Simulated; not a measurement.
# Cs2PdI6: one candidate structure

Where does Cs2PdI6 go from the start given, structure reported for this formula (Fm-3m, No. 225)?

Program: an electronic-structure code. Level of theory: DFT PBE, scalar-relativistic, plane waves, PAW. These are calculated values, not measurements.

## (1) The structure to begin with

It takes space group Fm-3m (No. 225, cubic). The conventional cell has a = 11.332 Å, b = 11.332 Å, c = 11.332 Å, α = 90.00°, β = 90.00°, γ = 90.00°. Cs (site symmetry -43m) has 12 I at 4.01 Å in its first shell of neighbours. Around Pd (site symmetry m-3m) lie 6 I at 2.70 Å. I (site symmetry 4mm) is surrounded by 1 Pd at 2.70 Å and 4 Cs at 4.01 Å.

Structure file:

```cif
data_structure
_symmetry_space_group_name_H-M 'Fm-3m'
_symmetry_Int_Tables_number 225
_cell_length_a 11.3320
_cell_length_b 11.3320
_cell_length_c 11.3320
_cell_angle_alpha 90.000
_cell_angle_beta 90.000
_cell_angle_gamma 90.000
_cell_volume 1455.19
loop_
_atom_site_label
_atom_site_type_symbol
_atom_site_symmetry_multiplicity
_atom_site_Wyckoff_symbol
_atom_site_fract_x
_atom_site_fract_y
_atom_site_fract_z
_atom_site_occupancy
Cs1 Cs 8 c 0.25000 0.75000 0.75000 1
Pd1 Pd 4 a 0.00000 0.00000 0.00000 1
I1 I 24 e 0.23799 0.00000 0.00000 1
```

## (2) A first look at the start

Input file input.yaml:

```yaml
crystal:
  lattice:
    - [0.0, 5.666, 5.666]
    - [5.666, 0.0, 5.666]
    - [5.666, 5.666, 0.0]
  atoms:
    - { symbol: Cs, position: [0.25, 0.25, 0.25] }
    - { symbol: Cs, position: [0.75, 0.75, 0.75] }
    - { symbol: Pd, position: [0.0, 0.0, 0.0] }
    - { symbol: I, position: [0.76201, 0.23799, 0.23799] }
    - { symbol: I, position: [0.23799, 0.76201, 0.23799] }
    - { symbol: I, position: [0.23799, 0.76201, 0.76201] }
    - { symbol: I, position: [0.76201, 0.23799, 0.76201] }
    - { symbol: I, position: [0.23799, 0.23799, 0.76201] }
    - { symbol: I, position: [0.76201, 0.76201, 0.23799] }
basis:
  ecutwfc: 420
kpoints:
  mp_grid: { grid: [4, 4, 4] }
hamiltonian:
  xc: pbe
scf:
  occupations: { method: gaussian, width: 0.1 }
  lower_state_search: "off"
output:
  forces: true
  stress: true
  eigenvalues: true
```

Run with:

```sh
$ dft run input.yaml --threads 1 --pin off --max-ram 2560MiB --backend cpu --events-out ev --progress --plain --runs-dir out
```

Output, cut to the lines that bear on the results:

```text
[...]
SCF converged after 8 iterations
Free energy (F): -63398.967199 eV
[...]
E sigma→0 (E₀):  -63398.962560 eV
Entropy (-TS):   -0.009279 eV (-1.031 meV/atom)
Fermi energy:    5.548799 eV
[...]
--- Forces (eV/Å), atoms counted from 1 ---
  atom   1  Cs     0.00000000    -0.00000000     0.00000000
  atom   2  Cs     0.00000000     0.00000000    -0.00000000
  atom   3  Pd    -0.00000000    -0.00000000    -0.00000000
  atom   4  I      0.19244868    -0.00000000    -0.00000000
  atom   5  I      0.00000000     0.19244868    -0.00000000
  atom   6  I     -0.19244868     0.00000000     0.00000000
  atom   7  I      0.00000000    -0.19244868     0.00000000
  atom   8  I      0.00000000    -0.00000000     0.19244868
[...]
--- Stress (GPa, compression-positive) ---
        1.325169      -0.000000       0.000000
       -0.000000       1.325169      -0.000000
       -0.000000       0.000000       1.325169
  P = ⅓ Tr σ = 1.3252 GPa (13.252 kbar)
--- Band table (eV; the first three rows and the last of 8) ---
[...]
```

Run time: 13 s. Hardware: 1 thread of Intel Xeon Platinum 8488C (Sapphire Rapids), shared host; peak memory 0.74 GiB.

Read-out: pressure 1.3 GPa, largest force 0.19 eV/Å, gap on this mesh none (metal). The gap decides the next run's mesh: 6×6×6 points.

## (3) The relaxation

Edit input.yaml of step 2 so:

```diff
@@ -18,3 +18,3 @@
 kpoints:
-  mp_grid: { grid: [4, 4, 4] }
+  mp_grid: { grid: [6, 6, 6] }
 hamiltonian:
@@ -23,3 +23,2 @@
   occupations: { method: gaussian, width: 0.1 }
-  lower_state_search: "off"
 output:
@@ -28 +27,10 @@
   eigenvalues: true
+  write_density: true
+  write_potential: true
+  elf: true
+  volumetric_format: npy
+relax:
+  adjacent_minimum: "off"
+  f_tol: 0.01
+  max_steps: 80
+  cell: { stress_tol: 0.05 }
```

Run with:

```sh
$ dft run input.yaml --threads 1 --pin off --max-ram 2560MiB --backend cpu --events-out ev --progress --plain --runs-dir out
```

Output:

```text
Warning: RAYON_NUM_THREADS=1 ignored (pool sized by the plan → 1); use --threads N
Engine: dft, x86_64-unknown-linux-gnu
Pseudopotentials: kind: paw
Pseudopotential: Cs, paw, valence charge 9, recommended cutoff 420 eV (normal), Cs.paw
Pseudopotential: Pd, paw, valence charge 18, recommended cutoff 420 eV (normal), Pd.paw
Pseudopotential: I, paw, valence charge 17, recommended cutoff 420 eV (normal), I.paw
Functional definition: PBE
  parameter kappa = 0.804
  parameter beta = 0.06672455060314922
  exchange = pbe_x(kappa = kappa, mu = beta*pi^2/3)
  correlation = pbe_c(beta = beta)
Crystal: 9 atoms, lattice volume = 363.797 Å³
Basis set: ecut = 420 eV, 7119 PW (Γ), exchange–correlation on 108×108×108 points (8 copies of the dense FFT grid, shifted against one another)
Bands: 83, of which v1, the nominal top of the filled ones, is band 69 counted from 1 (68 counted from 0)
Symmetry: 48 space group operations
Space group: Fm-3m (ITA 225), of the structure as read, at distance tolerance 7.1e-5 Å
k-points: 16 of 216
Non-local potential: Cs, projectors of the file, l = 0: 3, l = 1: 2, l = 2: 2, l = 3: 2
Non-local potential: Pd, projectors of the file, l = 0: 2, l = 1: 2, l = 2: 2, l = 3: 1
Non-local potential: I, projectors of the file, l = 0: 2, l = 1: 2, l = 2: 2, l = 3: 2
PAW form: soft (Blöchl's): semilocal exchange-correlation on the pseudo side does not see the compensation charge
PAW one-centre angular grid: Cs, 194 points (default); XC on 64 Gauss nodes
PAW one-centre angular grid: Pd, 590 points (default); XC on 64 Gauss nodes
PAW one-centre angular grid: I, 590 points (default); XC on 64 Gauss nodes
Initial density: superposition of atomic densities (neutral atoms: chi_scale 0, normalization atom), corrected by the library's trained network
Initial wavefunctions: pseudopotential atomic-orbital guess
Functional: x = pbe(κ = 0.804, μ = 0.2195149727645171), c = pbe(β = 0.06672455060314922)
SCF iter   1: F=—  HF=-63398.969124 eV  |F-HF|=—  |Δ(HF+E_count)|=         —  Δρ=2.83e-3  dr2=5.05e-2  ethr=1.77e-3  ⟨swp⟩=8.1  Hψ=5847  notcnv=0  defer=77
preconditioner: auto → Resta (q_TF=auto, 2.321 Å⁻¹)  ε∞=3.5  [insulator: Δε(μ)=0.253 eV  Ē_g=9.971 eV  σ=0.100 eV  W_gap=0.63  n_scr=64 (ndim 8)  ℏωp=15.8 eV  f_vac=0.057  D(μ)=0.64/eV (n_scr^D=0)  ε∞_Penn≈3.5]
SCF iter   2: F=—  HF=-63398.969302 eV  |F-HF|=—  |Δ(HF+E_count)|=   1.78e-4  Δρ=2.71e-3  dr2=4.27e-2  ethr=3.66e-5  ⟨swp⟩=2.0  Hψ=2656  notcnv=0  defer=86
SCF iter   3: F=—  HF=-63398.963893 eV  |F-HF|=—  |Δ(HF+E_count)|=   5.41e-3  Δρ=7.17e-4  dr2=3.78e-3  ethr=3.09e-5  ⟨swp⟩=2.0  Hψ=1462  notcnv=0  defer=86
SCF iter   4: F=—  HF=-63398.963361 eV  |F-HF|=—  |Δ(HF+E_count)|=   5.32e-4  Δρ=1.71e-4  dr2=3.79e-4  ethr=2.74e-6  ⟨swp⟩=2.0  Hψ=1743  notcnv=0  defer=86
SCF iter   5: F=—  HF=-63398.963385 eV  |F-HF|=—  |Δ(HF+E_count)|=   2.33e-5  Δρ=9.48e-5  dr2=7.70e-5  ethr=2.75e-7  ⟨swp⟩=2.0  Hψ=1418  notcnv=0  defer=86
SCF iter   6: F=—  HF=-63398.963353 eV  |F-HF|=—  |Δ(HF+E_count)|=   3.16e-5  Δρ=4.31e-5  dr2=1.45e-5  ethr=5.58e-8  ⟨swp⟩=2.0  Hψ=1758  notcnv=0  defer=87
SCF iter   7: F=—  HF=-63398.963356 eV  |F-HF|=—  |Δ(HF+E_count)|=   2.55e-6  Δρ=1.69e-5  dr2=3.90e-6  ethr=1.05e-8  ⟨swp⟩=2.1  Hψ=1568  notcnv=0  defer=87
SCF iter   8: F=-63398.963356 eV  HF=-63398.963356 eV  |F-HF|=6.55e-8  |Δ(HF+E_count)|=   2.70e-7  Δρ=3.50e-6  dr2=4.95e-8  ethr=7.25e-11  ⟨swp⟩=20.1  Hψ=12484  notcnv=0
SCF 1 converged in 8 iterations: F = -63398.963356 eV  dr2 = 4.95e-8
relax step   1: F+E_penalty+E_count = -63398.96335605 eV  Δ(F+E_penalty+E_count) = +0.000e0 eV  max|allowed force component| = 1.745e-1 eV/Å  Δτ_max = 0.0000 Å  P = +1.330 GPa  Ω = 363.797 Å³  (8 SCF iters, dr2 threshold 1.00e-7 eV, accepted)
[... 14 lines left out ...]
relax step   2: F+E_penalty+E_count = -63399.04463945 eV  Δ(F+E_penalty+E_count) = -8.128e-2 eV  max|allowed force component| = 6.009e-3 eV/Å  Δτ_max = 0.0136 Å  P = +0.423 GPa  Ω = 380.528 Å³  energy of the carried Pulay correction = -1.465e-3 eV  (7 SCF iters, dr2 threshold 9.00e-7 eV, accepted)
[... 14 lines left out ...]
relax step   3: F+E_penalty+E_count = -63399.06779554 eV  Δ(F+E_penalty+E_count) = -2.316e-2 eV  max|allowed force component| = 1.281e-2 eV/Å  Δτ_max = 0.0367 Å  P = +0.104 GPa  Ω = 396.452 Å³  energy of the carried Pulay correction = -2.800e-3 eV  (9 SCF iters, dr2 threshold 4.48e-7 eV, accepted)
[... 11 lines left out ...]
relax step   4: F+E_penalty+E_count = -63399.06854263 eV  Δ(F+E_penalty+E_count) = -7.471e-4 eV  max|allowed force component| = 4.504e-4 eV/Å  Δτ_max = 0.0059 Å  P = +0.011 GPa  Ω = 400.054 Å³  energy of the carried Pulay correction = -3.094e-3 eV  (7 SCF iters, dr2 threshold 2.71e-8 eV, accepted)
[... 14 lines left out ...]
relax step   5: F+E_penalty+E_count = -63399.07103842 eV  Δ(F+E_penalty+E_count) = -2.496e-3 eV  max|allowed force component| = 3.364e-4 eV/Å  Δτ_max = 0.0000 Å  P = +0.007 GPa  Ω = 400.054 Å³  stress off target by 7.08e-3 GPa  SCF on the basis re-selected at this cell (its energy is not comparable with the rows above)  (9 SCF iters)
basis re-selected at this cell: Δ(F+E_penalty+E_count) = -2.496e-3 eV, ΔP = -0.004 GPa vs the last step (what re-selecting the basis moved, of the pressure what is left beyond the Pulay correction that the steps carried, after the strain that the cell walked since its last selection, with what the two solves' SCF thresholds leave and, on support functions, any second-order correction that the steps lacked; it is no measure of the basis error at this ecutwfc). The dense FFT grid was sized anew with the basis: this SCF ran on 60×60×60 points, the steps before it on 54×54×54, so part of this shift can come from that change (see relax.cell in the input reference). This SCF's stress stands 7.08e-3 GPa from its target on what of the cell is left free (relax.cell.stress_tol is 5.00e-2 GPa) and its largest allowed force component is 3.36e-4 eV/Å (relax.f_tol is 1.00e-2 eV/Å): within both
SCF converged after 9 iterations
Free energy (F): -63399.071038 eV
Harris-Foulkes:  -63399.071038 eV  (|F-HF|=1.09e-10)
Internal energy: -63399.068804 eV  (E = F + TS)
E sigma→0 (E₀):  -63399.069921 eV
Entropy (-TS):   -0.002234 eV (-0.248 meV/atom)
Fermi energy:    4.547295 eV
--- Per-component energies (eV) ---
  E_band       = -2883.701935
  E_kinetic    = 1926.414398
  E_local      = -19074.232197  (includes V_loc(G=0)·N_el)
  E_nonlocal   = -268.970917
  E_hartree    = 9316.276241
  E_xc         = -1283.683837
  E_vxc        = -1233.197216  (∫ρ·V_xc dr)
  E_paw        = -42778.904558  (= ΣΔE_a)
  E_vpaw       = -2866.268107  (= ΣTr[D̂ρ^β])
  E_aug_tail   = 0.000059  (compensation charges beyond the density's cutoff)
  E_ewald      = -11235.967994
  E_smearing   = -0.002234  (= −TS)
  E_closure    = 0.000000  (closes the sum)
  Σ components = -63399.071038   (vs F -63399.071038, Δ=0.00e0)
--- Forces (eV/Å), atoms counted from 1 ---
  atom   1  Cs     0.00000000     0.00000000     0.00000000
  atom   2  Cs    -0.00000000    -0.00000000    -0.00000000
  atom   3  Pd    -0.00000000     0.00000000    -0.00000000
  atom   4  I      0.00033642     0.00000000     0.00000000
  atom   5  I      0.00000000     0.00033642     0.00000000
  atom   6  I     -0.00033642    -0.00000000    -0.00000000
  atom   7  I     -0.00000000    -0.00033642    -0.00000000
  atom   8  I      0.00000000     0.00000000     0.00033642
  atom   9  I     -0.00000000    -0.00000000    -0.00033642
  max |Σ_I F_I| component: 1.08e-18 eV/Å
--- Stress (GPa, compression-positive) ---
        0.007084       0.000000       0.000000
        0.000000       0.007084       0.000000
        0.000000       0.000000       0.007084
  P = ⅓ Tr σ = 0.0071 GPa (0.071 kbar)
--- Band table (eV; the first three rows and the last of 16) ---
  k-point 0: bands = ["-80.4891", "-46.1874", "-46.1874", "-46.1874", "-39.6519", "-39.6511", "-39.6511", "-39.6502", "-39.6502", "-39.6502", "-39.5822", "-39.5822", "-39.5822", "-39.5812", "-39.5812", "-39.5812", "-39.5810", "-39.5810", "-39.5810", "-39.5800", "-39.5800", "-39.5800", "-39.3784", "-39.3782", "-39.3782", "-39.3782", "-39.3780", "-39.3780", "-39.3775", "-39.3775", "-39.3772", "-39.3772", "-39.3772", "-39.3765", "-15.9739", "-15.9704", "-7.6387", "-7.0161", "-7.0161", "-7.0161", "-6.8547", "-6.8547", "-2.8716", "-2.8716", "-2.8716", "-2.8186", "-2.8186", "-2.8186", "0.2705", "0.5953", "0.5953", "1.0318", "1.0318", "1.0318", "1.8184", "1.8184", "1.8184", "3.1060", "3.1060", "3.1060", "3.5674", "3.5674", "3.5674", "4.1133", "4.1133", "4.1133", "4.4382", "4.4382", "4.4382", "5.5553", "5.5553", "8.3486", "8.6466", "9.0330", "9.0330", "9.1934", "9.7589", "9.7589", "9.7589", "9.9117", "9.9117", "9.9117", "11.5208"]
[... 3 lines left out ...]
--- Relaxed structure (4 steps of the walk, 4 accepted, 1 SCFs on fresh bases) ---
  F+E_penalty+E_count = -63399.07103842 eV   max|allowed force component| = 3.364e-4 eV/Å   (the final SCF, on the basis selected at the relaxed cell)
  cell:  # Å, volume = 400.0541 Å³
    - [3.0014925881275586e-34, 5.84829897645032, 5.84829897645032]
    - [5.84829897645032, 4.872449506456407e-34, 5.84829897645032]
    - [5.84829897645032, 5.84829897645032, 3.797644468267495e-34]
  atoms:
    - { symbol: Cs, position: [0.25, 0.25, 0.25] }
    - { symbol: Cs, position: [0.7500000000000001, 0.7500000000000001, 0.7500000000000001] }
    - { symbol: Pd, position: [6.888683058503023e-19, -9.35500168438677e-20, -1.7859548670193044e-19] }
    - { symbol: I, position: [0.7669700001092333, 0.23302999989076667, 0.23302999989076667] }
    - { symbol: I, position: [0.23302999989076667, 0.7669700001092333, 0.23302999989076667] }
    - { symbol: I, position: [0.23302999989076667, 0.7669700001092333, 0.7669700001092332] }
    - { symbol: I, position: [0.7669700001092333, 0.23302999989076667, 0.7669700001092332] }
    - { symbol: I, position: [0.2330299998907667, 0.2330299998907667, 0.7669700001092333] }
    - { symbol: I, position: [0.7669700001092333, 0.7669700001092333, 0.23302999989076667] }
```

Run time: 2.6 min. Hardware: 1 thread of Intel Xeon Platinum 8488C (Sapphire Rapids), shared host; peak memory 0.94 GiB.

Relaxation path:

```csv
step,E - E(step 1) (eV/cell),largest force component (eV/Å),pressure (GPa),volume (Å³)
1,0.0000,0.1745,1.33,363.80
2,-0.0813,0.0060,0.42,380.53
3,-0.1044,0.0128,0.10,396.45
4,-0.1052,0.0004,0.01,400.05
5,-0.1077,0.0003,0.01,400.05
```

Step 1 is the start. Step 5 repeats the geometry before it on a plane-wave basis chosen anew for that cell, so its energy need not be comparable with the rows above.

Lengths and angles in the start's conventional setting:

|  | before | after | change |
| --- | --- | --- | --- |
| a (Å) | 11.332 | 11.697 | +3.2 % |
| b (Å) | 11.332 | 11.697 | +3.2 % |
| c (Å) | 11.332 | 11.697 | +3.2 % |
| volume (Å³/atom) | 40.42 | 44.45 | +10.0 % |
| shortest distance (Å) | 2.697 | 2.726 | +1.1 % |
| space group (0.01 Å) | Fm-3m | Fm-3m | same |

Forces and stress were held to the start's 48 operations: a distortion of lower symmetry was not tested.

Axes a, b and c in the maps are those of this run's conventional cell (a, b, c = 11.697, 11.697, 11.697 Å).

Density in a lattice plane of the grid's cell (edges 11.70 and 11.70 Å, at 0.000 of the third edge), which holds Pd and I.

Ten even steps from ' ' (0.00 e/Å³) to '@' (16.82 e/Å³):
```
--..      ..::                      ::..      ..
                                                
                                                
**::                                          ::
@@--                  --@@--                  --
                      ::**::                    
                                                
                                                
            ::..      ..--..      ..::          
          ..@@%%      ==%%==      %%@@..        
            ::..      ..--..      ..::          
                                                
                                                
                      ::**::                    
@@--                  --@@--                  --
**::                                          ::
                                                
                                                
--..      ..::                      ::..      ..
%%==      %%@@..                  ..@@%%      ==
```
Columns run along the first of these edges and rows up along the second, over one cell in 24 and 20 even steps from the bottom left corner. Atoms in the plane (fractional): Pd at (0.00, 0.00), Pd at (0.50, 0.50), I at (0.23, 0.00), I at (0.73, 0.50), I at (0.27, 0.50), I at (0.77, 1.00), I at (0.00, 0.23), I at (0.50, 0.73), I at (0.00, 0.77), I at (0.50, 0.27).

ELF in the same plane.

Ten even steps from '0' (0.00) to '9' (0.80):
```
562676678300000387667626
321279996001110069997212
777104740157775104740167
258810001797779710001885
348940004984348940004984
779710001885258810001797
775104740177776104740157
110069997212321279996001
000387667626562676678300
000476336725252763367400
000387667626562676678300
110069997212321279996001
775104740167777104740157
779710001885258810001797
348940004984348940004984
258810001797779710001885
776104740157775104740177
321279996001110069997212
562676678300000387667626
252763367400000476336725
```
Columns run along the first of these edges and rows up along the second, over one cell in 24 and 20 even steps from the bottom left corner. Atoms in the plane (fractional): Pd at (0.00, 0.00), Pd at (0.50, 0.50), I at (0.23, 0.00), I at (0.73, 0.50), I at (0.27, 0.50), I at (0.77, 1.00), I at (0.00, 0.23), I at (0.50, 0.73), I at (0.00, 0.77), I at (0.50, 0.27).

Both are smooth fields of the valence electrons: close to the nuclei they are not physical.

The highest ELF values outside the cores: 0.84 beside I, off the lines to its neighbours, 1.4 Å from I; 0.62 on the I–Pd line, 1.2 Å from I.

(Part 1 of 2 ends here.)
